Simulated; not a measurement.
# TiH2: properties at the relaxed cell, part 3 of 4

Aim: for TiH2, see whether it has a gap, which orbitals make up the states near it and how charge is shared and relax it again with other functionals.

DFT PBE, scalar-relativistic, plane waves, PAW. The steps go on from the part before. Steps at another level of theory say so in their titles or inputs.

### 4 Relaxing with LDA

input.yaml

```yaml
crystal:
  lattice:
    - [-1.6008293311, 1.6008293311, 2.1041402347]
    - [1.6008293311, -1.6008293311, 2.1041402347]
    - [1.6008293311, 1.6008293311, -2.1041402347]
  atoms:
    - { symbol: Ti, position: [0.0, 0.0, 0.0] }
    - { symbol: H, position: [0.75, 0.25, 0.5] }
    - { symbol: H, position: [0.25, 0.75, 0.5] }
basis:
  ecutwfc: 420
kpoints:
  mp_grid: { grid: [18, 18, 18] }
hamiltonian:
  xc: lda
scf:
  occupations: { method: gaussian, width: 0.1 }
output:
  forces: true
  stress: true
  eigenvalues: true
relax:
  adjacent_minimum: "off"
  f_tol: 0.005
  max_steps: 50
  cell: { stress_tol: 0.05 }
```

Run with:

```sh
$ dft run input.yaml --threads 1 --pin off --max-ram 2560MiB --backend cpu --events-out ev --progress --plain --runs-dir out
```

Output:

```text
Warning: RAYON_NUM_THREADS=1 ignored (pool sized by the plan → 1); use --threads N
Engine: dft, x86_64-unknown-linux-gnu
Pseudopotentials: kind: paw
Pseudopotential: Ti, paw, valence charge 12, recommended cutoff 420 eV (normal), Ti.paw
Pseudopotential: H, paw, valence charge 1, recommended cutoff 420 eV (normal), H.paw
Functional definition: SPW92
  exchange = slater_x
  correlation = pw_c
Crystal: 3 atoms, lattice volume = 21.569 Å³
Basis set: ecut = 420 eV, 411 PW (Γ)
Bands: 11, of which v1, the nominal top of the filled ones, is band 7 counted from 1 (6 counted from 0)
Symmetry: 16 space group operations
Space group: I4/mmm (ITA 139), of the structure as read, at distance tolerance 2.8e-5 Å
k-points: 480 of 5832
Non-local potential: Ti, projectors of the file, l = 0: 3, l = 1: 2, l = 2: 3, l = 3: 1
Non-local potential: H, projectors of the file, l = 0: 2, l = 1: 1
PAW form: soft (Blöchl's): semilocal exchange-correlation on the pseudo side does not see the compensation charge
PAW frozen core: Ti, regenerated for the run's functional, and the local potential with it (the file was generated under x = pbe(κ = 0.804, μ = 0.2195149727645171), c = pbe(β = 0.06672455060314922))
PAW one-centre angular grid: Ti, 590 points (default); XC on 64 Gauss nodes
PAW one-centre angular grid: H, 110 points (default); XC on 64 Gauss nodes
Initial density: superposition of atomic densities (neutral atoms: chi_scale 0, normalization atom), corrected by the library's trained network
Initial wavefunctions: pseudopotential atomic-orbital guess
Functional: x = slater, c = lda
SCF iter   1: F=—  HF=-2483.360671 eV  |F-HF|=—  |Δ(HF+E_count)|=         —  Δρ=1.37e-2  dr2=2.63e-2  ethr=1.77e-3  ⟨swp⟩=4.2  Hψ=27296  notcnv=0
preconditioner: auto → none  [metal: Δε(μ)=0.003 eV  Ē_g=6.838 eV  σ=0.100 eV  W_gap=0.02  n_scr=8 (ndim 8)  ℏωp=19.6 eV  f_vac=0.000  D(μ)=1.16/eV (n_scr^D=14)  sad-step TF]
SCF iter   2: F=—  HF=-2483.353447 eV  |F-HF|=—  |Δ(HF+E_count)|=   7.22e-3  Δρ=7.40e-3  dr2=7.52e-3  ethr=1.88e-4  ⟨swp⟩=1.0  Hψ=9120  notcnv=0
SCF iter   3: F=—  HF=-2483.351059 eV  |F-HF|=—  |Δ(HF+E_count)|=   2.39e-3  Δρ=2.01e-3  dr2=8.99e-4  ethr=5.37e-5  ⟨swp⟩=2.0  Hψ=8600  notcnv=0
SCF iter   4: F=—  HF=-2483.350751 eV  |F-HF|=—  |Δ(HF+E_count)|=   3.08e-4  Δρ=4.56e-4  dr2=1.81e-5  ethr=6.42e-6  ⟨swp⟩=2.7  Hψ=8570  notcnv=0
SCF iter   5: F=—  HF=-2483.350755 eV  |F-HF|=—  |Δ(HF+E_count)|=   3.74e-6  Δρ=6.26e-5  dr2=3.75e-7  ethr=1.29e-7  ⟨swp⟩=2.3  Hψ=6526  notcnv=0
SCF iter   6: F=-2483.350755 eV  HF=-2483.350755 eV  |F-HF|=2.53e-10  |Δ(HF+E_count)|=   5.23e-8  Δρ=4.26e-6  dr2=1.59e-9  ethr=7.14e-10  ⟨swp⟩=5.4  Hψ=23125  notcnv=0
SCF 1 converged in 6 iterations: F = -2483.350755 eV  dr2 = 1.59e-9
relax step   1: F+E_penalty+E_count = -2483.35075518 eV  Δ(F+E_penalty+E_count) = +0.000e0 eV  max|allowed force component| = 7.228e-20 eV/Å  Δτ_max = 0.0000 Å  P = -8.008 GPa  Ω = 21.569 Å³  (6 SCF iters, dr2 threshold 1.00e-7 eV, accepted)
Crystal: 3 atoms, lattice volume = 19.918 Å³
Basis set: ecut = 420 eV, 371 PW (Γ)
Initial density: handed on by an earlier stage of this run
Initial wavefunctions: those handed on with the density
iter 1 solved again at ethr=1.63e-4 eV; its pass at ethr=3.10e-3 eV (dr2=2.28e-2 eV) is discarded
SCF iter   1: F=—  HF=-2483.384796 eV  |F-HF|=—  |Δ(HF+E_count)|=         —  Δρ=1.13e-2  dr2=2.29e-2  ethr=1.63e-4  ⟨swp⟩=1.0  Hψ=33977  notcnv=0
preconditioner: auto → none  [metal: Δε(μ)=0.009 eV  Ē_g=7.474 eV  σ=0.100 eV  W_gap=0.05  n_scr=8 (ndim 8)  ℏωp=20.4 eV  f_vac=0.000  D(μ)=1.02/eV (n_scr^D=12)]
SCF iter   2: F=—  HF=-2483.377929 eV  |F-HF|=—  |Δ(HF+E_count)|=   6.87e-3  Δρ=4.30e-3  dr2=2.74e-3  ethr=1.63e-4  ⟨swp⟩=2.8  Hψ=10126  notcnv=0
SCF iter   3: F=—  HF=-2483.377074 eV  |F-HF|=—  |Δ(HF+E_count)|=   8.55e-4  Δρ=1.39e-3  dr2=2.55e-4  ethr=1.96e-5  ⟨swp⟩=2.3  Hψ=9977  notcnv=0
SCF iter   4: F=—  HF=-2483.377034 eV  |F-HF|=—  |Δ(HF+E_count)|=   3.93e-5  Δρ=2.10e-4  dr2=5.10e-6  ethr=1.82e-6  ⟨swp⟩=2.1  Hψ=6385  notcnv=0
SCF iter   5: F=-2483.377039 eV  HF=-2483.377039 eV  |F-HF|=7.20e-9  |Δ(HF+E_count)|=   5.01e-6  Δρ=2.26e-5  dr2=7.00e-8  ethr=2.14e-9  ⟨swp⟩=3.6  Hψ=24175  notcnv=0
SCF 2 converged in 5 iterations: F = -2483.377039 eV  dr2 = 7.00e-8
relax step   2: F+E_penalty+E_count = -2483.37703933 eV  Δ(F+E_penalty+E_count) = -2.628e-2 eV  max|allowed force component| = 6.144e-19 eV/Å  Δτ_max = 0.0000 Å  P = +4.097 GPa  Ω = 19.918 Å³  energy of the carried Pulay correction = +2.013e-3 eV  (5 SCF iters, dr2 threshold 3.00e-7 eV, accepted)
Crystal: 3 atoms, lattice volume = 20.441 Å³
Basis set: ecut = 420 eV, 395 PW (Γ)
iter 1 solved again at ethr=1.92e-5 eV; its pass at ethr=3.10e-3 eV (dr2=2.69e-3 eV) is discarded
SCF iter   1: F=—  HF=-2483.383444 eV  |F-HF|=—  |Δ(HF+E_count)|=         —  Δρ=3.87e-3  dr2=2.78e-3  ethr=1.92e-5  ⟨swp⟩=1.0  Hψ=32327  notcnv=0
preconditioner: auto → none  [metal: Δε(μ)=0.005 eV  Ē_g=7.180 eV  σ=0.100 eV  W_gap=0.03  n_scr=8 (ndim 8)  ℏωp=20.1 eV  f_vac=0.000  D(μ)=1.05/eV (n_scr^D=12)]
SCF iter   2: F=—  HF=-2483.382621 eV  |F-HF|=—  |Δ(HF+E_count)|=   8.23e-4  Δρ=1.51e-3  dr2=3.55e-4  ethr=1.92e-5  ⟨swp⟩=2.7  Hψ=8197  notcnv=0
SCF iter   3: F=—  HF=-2483.382511 eV  |F-HF|=—  |Δ(HF+E_count)|=   1.10e-4  Δρ=4.77e-4  dr2=3.19e-5  ethr=2.54e-6  ⟨swp⟩=2.4  Hψ=8175  notcnv=0
SCF iter   4: F=—  HF=-2483.382504 eV  |F-HF|=—  |Δ(HF+E_count)|=   6.83e-6  Δρ=7.01e-5  dr2=5.91e-7  ethr=2.28e-7  ⟨swp⟩=2.1  Hψ=6314  notcnv=0
SCF iter   5: F=-2483.382505 eV  HF=-2483.382505 eV  |F-HF|=1.75e-10  |Δ(HF+E_count)|=   5.90e-7  Δρ=8.05e-6  dr2=1.06e-8  ethr=2.14e-9  ⟨swp⟩=5.1  Hψ=22971  notcnv=0
SCF 3 converged in 5 iterations: F = -2483.382505 eV  dr2 = 1.06e-8
relax step   3: F+E_penalty+E_count = -2483.38250456 eV  Δ(F+E_penalty+E_count) = -5.465e-3 eV  max|allowed force component| = 5.421e-19 eV/Å  Δτ_max = 0.0000 Å  P = -0.309 GPa  Ω = 20.441 Å³  energy of the carried Pulay correction = +1.361e-3 eV  (5 SCF iters, dr2 threshold 3.00e-7 eV, accepted)
Crystal: 3 atoms, lattice volume = 20.401 Å³
iter 1 solved again at ethr=9.89e-8 eV; its pass at ethr=3.10e-3 eV (dr2=1.39e-5 eV) is discarded
SCF iter   1: F=—  HF=-2483.382618 eV  |F-HF|=—  |Δ(HF+E_count)|=         —  Δρ=3.10e-4  dr2=1.44e-5  ethr=9.89e-8  ⟨swp⟩=2.0  Hψ=32399  notcnv=0
preconditioner: auto → none  [metal: Δε(μ)=0.009 eV  Ē_g=7.228 eV  σ=0.100 eV  W_gap=0.05  n_scr=8 (ndim 8)  ℏωp=20.1 eV  f_vac=0.000  D(μ)=1.03/eV (n_scr^D=12)]
SCF iter   2: F=—  HF=-2483.382614 eV  |F-HF|=—  |Δ(HF+E_count)|=   4.00e-6  Δρ=1.33e-4  dr2=2.03e-6  ethr=9.89e-8  ⟨swp⟩=3.0  Hψ=8876  notcnv=0
SCF iter   3: F=-2483.382613 eV  HF=-2483.382614 eV  |F-HF|=7.10e-8  |Δ(HF+E_count)|=   5.78e-7  Δρ=5.60e-5  dr2=2.39e-7  ethr=2.14e-9  ⟨swp⟩=5.7  Hψ=24450  notcnv=0
SCF 4 converged in 3 iterations: F = -2483.382613 eV  dr2 = 2.39e-7
relax step   4: F+E_penalty+E_count = -2483.38261347 eV  Δ(F+E_penalty+E_count) = -1.089e-4 eV  max|allowed force component| = 2.168e-19 eV/Å  Δτ_max = 0.0000 Å  P = -0.016 GPa  Ω = 20.401 Å³  energy of the carried Pulay correction = +1.412e-3 eV  (3 SCF iters, dr2 threshold 3.00e-7 eV, accepted)
Crystal: 3 atoms, lattice volume = 20.397 Å³
iter 1 solved again at ethr=1.17e-8 eV; its pass at ethr=3.10e-3 eV (dr2=1.64e-6 eV) is discarded
SCF iter   1: F=—  HF=-2483.382625 eV  |F-HF|=—  |Δ(HF+E_count)|=         —  Δρ=1.69e-4  dr2=1.51e-6  ethr=1.17e-8  ⟨swp⟩=2.0  Hψ=32461  notcnv=0
preconditioner: auto → none  [metal: Δε(μ)=0.004 eV  Ē_g=7.227 eV  σ=0.100 eV  W_gap=0.02  n_scr=8 (ndim 8)  ℏωp=20.1 eV  f_vac=0.000  D(μ)=1.02/eV (n_scr^D=12)]
SCF iter   2: F=—  HF=-2483.382625 eV  |F-HF|=—  |Δ(HF+E_count)|=   2.20e-7  Δρ=8.11e-5  dr2=3.34e-7  ethr=1.08e-8  ⟨swp⟩=1.7  Hψ=5738  notcnv=0
SCF iter   3: F=—  HF=-2483.382625 eV  |F-HF|=—  |Δ(HF+E_count)|=   1.79e-8  Δρ=3.16e-5  dr2=1.86e-7  ethr=2.38e-9  ⟨swp⟩=2.0  Hψ=7999  notcnv=0
SCF iter   4: F=-2483.382625 eV  HF=-2483.382625 eV  |F-HF|=3.14e-11  |Δ(HF+E_count)|=   6.52e-8  Δρ=1.49e-6  dr2=1.39e-10  ethr=8.37e-11  ⟨swp⟩=2.9  Hψ=20077  notcnv=0
SCF 5 converged in 4 iterations: F = -2483.382625 eV  dr2 = 1.39e-10
relax step   5: F+E_penalty+E_count = -2483.38262455 eV  Δ(F+E_penalty+E_count) = -1.108e-5 eV  max|allowed force component| = 5.421e-19 eV/Å  Δτ_max = 0.0000 Å  P = +0.001 GPa  Ω = 20.397 Å³  energy of the carried Pulay correction = +1.418e-3 eV  (4 SCF iters, dr2 threshold 1.17e-8 eV, accepted)
Initial wavefunctions: pseudopotential atomic-orbital guess (no wavefunctions were taken with the density)
iter 1 solved again at ethr=4.72e-9 eV; its pass at ethr=3.10e-3 eV (dr2=6.61e-7 eV) is discarded
SCF iter   1: F=—  HF=-2483.381420 eV  |F-HF|=—  |Δ(HF+E_count)|=         —  Δρ=1.62e-4  dr2=5.68e-7  ethr=4.72e-9  ⟨swp⟩=2.7  Hψ=41563  notcnv=0
preconditioner: auto → none  [metal: Δε(μ)=0.005 eV  Ē_g=7.227 eV  σ=0.100 eV  W_gap=0.03  n_scr=8 (ndim 8)  ℏωp=20.1 eV  f_vac=0.000  D(μ)=1.02/eV (n_scr^D=12)]
SCF iter   2: F=—  HF=-2483.381421 eV  |F-HF|=—  |Δ(HF+E_count)|=   7.35e-7  Δρ=8.02e-5  dr2=1.25e-7  ethr=4.06e-9  ⟨swp⟩=1.0  Hψ=5280  notcnv=0
SCF iter   3: F=—  HF=-2483.381421 eV  |F-HF|=—  |Δ(HF+E_count)|=   2.64e-7  Δρ=6.38e-6  dr2=5.12e-9  ethr=8.96e-10  ⟨swp⟩=2.1  Hψ=7906  notcnv=0
SCF iter   4: F=—  HF=-2483.381421 eV  |F-HF|=—  |Δ(HF+E_count)|=  8.78e-10  Δρ=1.68e-6  dr2=5.25e-10  ethr=3.66e-11  ⟨swp⟩=2.1  Hψ=7986  notcnv=0
SCF iter   5: F=-2483.381421 eV  HF=-2483.381421 eV  |F-HF|=1.50e-11  |Δ(HF+E_count)|=  1.40e-10  Δρ=3.25e-7  dr2=1.91e-11  ethr=1.00e-12  ⟨swp⟩=3.9  Hψ=22863  notcnv=0
SCF 6 converged in 5 iterations: F = -2483.381421 eV  dr2 = 1.91e-11
relax step   6: F+E_penalty+E_count = -2483.38142093 eV  Δ(F+E_penalty+E_count) = +1.204e-3 eV  max|allowed force component| = 2.530e-19 eV/Å  Δτ_max = 0.0000 Å  P = -0.051 GPa  Ω = 20.397 Å³  stress off target by 6.79e-2 GPa  SCF on the basis re-selected at this cell (its energy is not comparable with the rows above)  (5 SCF iters)
basis re-selected at this cell: Δ(F+E_penalty+E_count) = +1.204e-3 eV, ΔP = -0.052 GPa vs the last step (what re-selecting the basis moved, of the pressure what is left beyond the Pulay correction that the steps carried, after the strain that the cell walked since its last selection, with what the two solves' SCF thresholds leave and, on support functions, any second-order correction that the steps lacked; it is no measure of the basis error at this ecutwfc). This SCF's stress stands 6.79e-2 GPa from its target on what of the cell is left free (relax.cell.stress_tol is 5.00e-2 GPa) and its largest allowed force component is 2.53e-19 eV/Å (relax.f_tol is 5.00e-3 eV/Å): not within both, so this SCF does not close the relaxation
Crystal: 3 atoms, lattice volume = 20.390 Å³
Basis set: ecut = 420 eV, 379 PW (Γ)
iter 1 solved again at ethr=3.39e-9 eV; its pass at ethr=3.10e-3 eV (dr2=4.74e-7 eV) is discarded
SCF iter   1: F=—  HF=-2483.381432 eV  |F-HF|=—  |Δ(HF+E_count)|=         —  Δρ=6.31e-5  dr2=4.79e-7  ethr=3.39e-9  ⟨swp⟩=2.0  Hψ=32261  notcnv=0
preconditioner: auto → none  [metal: Δε(μ)=0.006 eV  Ē_g=7.231 eV  σ=0.100 eV  W_gap=0.03  n_scr=8 (ndim 8)  ℏωp=20.1 eV  f_vac=0.000  D(μ)=1.01/eV (n_scr^D=12)]
SCF iter   2: F=—  HF=-2483.381432 eV  |F-HF|=—  |Δ(HF+E_count)|=   1.24e-7  Δρ=2.83e-5  dr2=7.38e-8  ethr=3.39e-9  ⟨swp⟩=3.0  Hψ=8832  notcnv=0
SCF iter   3: F=-2483.381432 eV  HF=-2483.381432 eV  |F-HF|=3.58e-9  |Δ(HF+E_count)|=   1.78e-8  Δρ=1.25e-5  dr2=1.08e-8  ethr=8.24e-11  ⟨swp⟩=5.7  Hψ=24056  notcnv=0
SCF 7 converged in 3 iterations: F = -2483.381432 eV  dr2 = 1.08e-8
relax step   7: F+E_penalty+E_count = -2483.38143191 eV  Δ(F+E_penalty+E_count) = -1.099e-5 eV  max|allowed force component| = 2.168e-19 eV/Å  Δτ_max = 0.0000 Å  P = -0.000 GPa  Ω = 20.390 Å³  energy of the carried Pulay correction = +9.271e-6 eV  (3 SCF iters, dr2 threshold 1.15e-8 eV, accepted)
iter 1 solved again at ethr=2.14e-10 eV; its pass at ethr=3.10e-3 eV (dr2=2.99e-8 eV) is discarded
SCF iter   1: F=—  HF=-2483.381420 eV  |F-HF|=—  |Δ(HF+E_count)|=         —  Δρ=1.26e-5  dr2=1.05e-8  ethr=2.14e-10  ⟨swp⟩=3.4  Hψ=43494  notcnv=0
SCF iter   2: F=—  HF=-2483.381420 eV  |F-HF|=—  |Δ(HF+E_count)|=   1.09e-9  Δρ=6.15e-6  dr2=2.27e-9  ethr=7.48e-11  ⟨swp⟩=2.3  Hψ=6438  notcnv=0
SCF iter   3: F=—  HF=-2483.381420 eV  |F-HF|=—  |Δ(HF+E_count)|=  2.04e-10  Δρ=2.29e-6  dr2=7.37e-10  ethr=1.62e-11  ⟨swp⟩=2.4  Hψ=8134  notcnv=0
SCF iter   4: F=-2483.381420 eV  HF=-2483.381420 eV  |F-HF|=4.55e-13  |Δ(HF+E_count)|=  2.23e-10  Δρ=1.77e-7  dr2=3.61e-12  ethr=1.00e-12  ⟨swp⟩=3.9  Hψ=23388  notcnv=0
SCF 8 converged in 4 iterations: F = -2483.381420 eV  dr2 = 3.61e-12
relax step   8: F+E_penalty+E_count = -2483.38141985 eV  Δ(F+E_penalty+E_count) = +1.206e-5 eV  max|allowed force component| = 1.807e-19 eV/Å  Δτ_max = 0.0000 Å  P = -0.001 GPa  Ω = 20.390 Å³  stress off target by 2.14e-3 GPa  SCF on the basis re-selected at this cell (its energy is not comparable with the rows above)  (4 SCF iters)
basis re-selected at this cell: Δ(F+E_penalty+E_count) = +1.206e-5 eV, ΔP = -0.000 GPa vs the last step (what re-selecting the basis moved, of the pressure what is left beyond the Pulay correction that the steps carried, after the strain that the cell walked since its last selection, with what the two solves' SCF thresholds leave and, on support functions, any second-order correction that the steps lacked; it is no measure of the basis error at this ecutwfc). This SCF's stress stands 2.14e-3 GPa from its target on what of the cell is left free (relax.cell.stress_tol is 5.00e-2 GPa) and its largest allowed force component is 1.81e-19 eV/Å (relax.f_tol is 5.00e-3 eV/Å): within both
SCF converged after 4 iterations
Free energy (F): -2483.381420 eV
Harris-Foulkes:  -2483.381420 eV  (|F-HF|=4.55e-13)
Internal energy: -2483.376362 eV  (E = F + TS)
E sigma→0 (E₀):  -2483.378891 eV
Entropy (-TS):   -0.005058 eV (-1.686 meV/atom)
Fermi energy:    12.545592 eV
--- Per-component energies (eV) ---
  E_band       = -162.437996
  E_kinetic    = 303.985190
  E_local      = -851.923978  (includes V_loc(G=0)·N_el)
  E_nonlocal   = 14.234063
  E_hartree    = 346.172393
  E_xc         = -116.839352
  E_vxc        = -148.015172  (∫ρ·V_xc dr)
  E_paw        = -1000.113377  (= ΣΔE_a)
  E_vpaw       = -173.060572  (= ΣTr[D̂ρ^β])
  E_aug_tail   = -0.002273  (compensation charges beyond the density's cutoff)
  E_ewald      = -1179.214977
  E_core_change = 0.325950  (= ΣΔE_core)
  E_smearing   = -0.005058  (= −TS)
  E_closure    = 0.000000  (closes the sum)
  Σ components = -2483.381420   (vs F -2483.381420, Δ=0.00e0)
--- Forces (eV/Å), atoms counted from 1 ---
  atom   1  Ti    -0.00000000     0.00000000    -0.00000000
  atom   2  H     -0.00000000    -0.00000000     0.00000000
  atom   3  H     -0.00000000    -0.00000000     0.00000000
  max |Σ_I F_I| component: 4.34e-19 eV/Å
--- Stress (GPa, compression-positive) ---
        0.000319      -0.000000       0.000000
       -0.000000       0.000319       0.000000
        0.000000       0.000000      -0.002140
  P = ⅓ Tr σ = -0.0005 GPa (-0.005 kbar)
--- Band table (eV; the first three rows and the last of 480) ---
  k-point 0: bands = ["-43.9649", "-20.3208", "-20.3208", "-20.2880", "1.8269", "12.1392", "12.1392", "12.5409", "13.5191", "13.8374", "14.4405"]
  k-point 1: bands = ["-43.9619", "-20.3369", "-20.3242", "-20.2936", "1.9309", "11.4570", "12.2027", "12.5833", "13.7802", "14.2739", "14.4201"]
  k-point 2: bands = ["-43.9534", "-20.3830", "-20.3340", "-20.3094", "2.2381", "10.4497", "12.3919", "12.7111", "13.5538", "14.4166", "15.4915"]
  k-point 479: bands = ["-43.8451", "-20.7744", "-20.5294", "-20.5294", "5.9357", "8.3250", "9.4160", "15.1584", "15.2026", "15.2026", "19.8299"]
--- Relaxed structure (6 steps of the walk, 6 accepted, 2 SCFs on fresh bases) ---
  F+E_penalty+E_count = -2483.38141985 eV   max|allowed force component| = 1.807e-19 eV/Å   (the final SCF, on the basis selected at the relaxed cell)
  cell:  # Å, volume = 20.3901 Å³
    - [-1.5763516188567965, 1.5763516188567965, 2.051410962842512]
    - [1.5763516188567965, -1.5763516188567965, 2.051410962842512]
    - [1.5763516188567965, 1.5763516188567965, -2.051410962842512]
  atoms:
    - { symbol: Ti, position: [1.8442247317703564e-35, -2.235735198027731e-36, -2.1931193577290767e-35] }
    - { symbol: H, position: [0.75, 0.25, 0.5] }
    - { symbol: H, position: [0.25, 0.75, 0.5] }
```

Wall time 47 s (1 thread of Intel Xeon 6975P-C (Granite Rapids), shared host); peak memory 0.45 GiB.

Relaxation path:

```
step  energy from step 1 (eV/cell)  largest force component (eV/Å)  pressure (GPa)  volume (Å³)
   1                        0.0000                          0.0000           -8.01        21.57
   2                       -0.0263                          0.0000            4.10        19.92
   3                       -0.0318                          0.0000           -0.31        20.44
   4                       -0.0319                          0.0000           -0.02        20.40
   5                       -0.0319                          0.0000            0.00        20.40
   6                       -0.0307                          0.0000           -0.05        20.40
   7                       -0.0307                          0.0000            0.00        20.39
   8                       -0.0307                          0.0000            0.00        20.39
```

Step 1 is the start. Steps 6, 8 each repeat the geometry before them on a plane-wave basis chosen anew, so the energy can jump there without any move.

Lengths and angles in the start's conventional setting:

|  | before | after | change |
| --- | --- | --- | --- |
| a (Å) | 3.202 | 3.153 | -1.5 % |
| b (Å) | 3.202 | 3.153 | -1.5 % |
| c (Å) | 4.208 | 4.103 | -2.5 % |
| volume (Å³/atom) | 7.19 | 6.80 | -5.5 % |
| shortest distance (Å) | 1.916 | 1.881 | -1.8 % |
| space group (0.01 Å) | I4/mmm | I4/mmm | same |

The run keeps the 16 symmetry operations of the start, so it could not have lowered the symmetry.

(Part 3 of 4 ends here.)
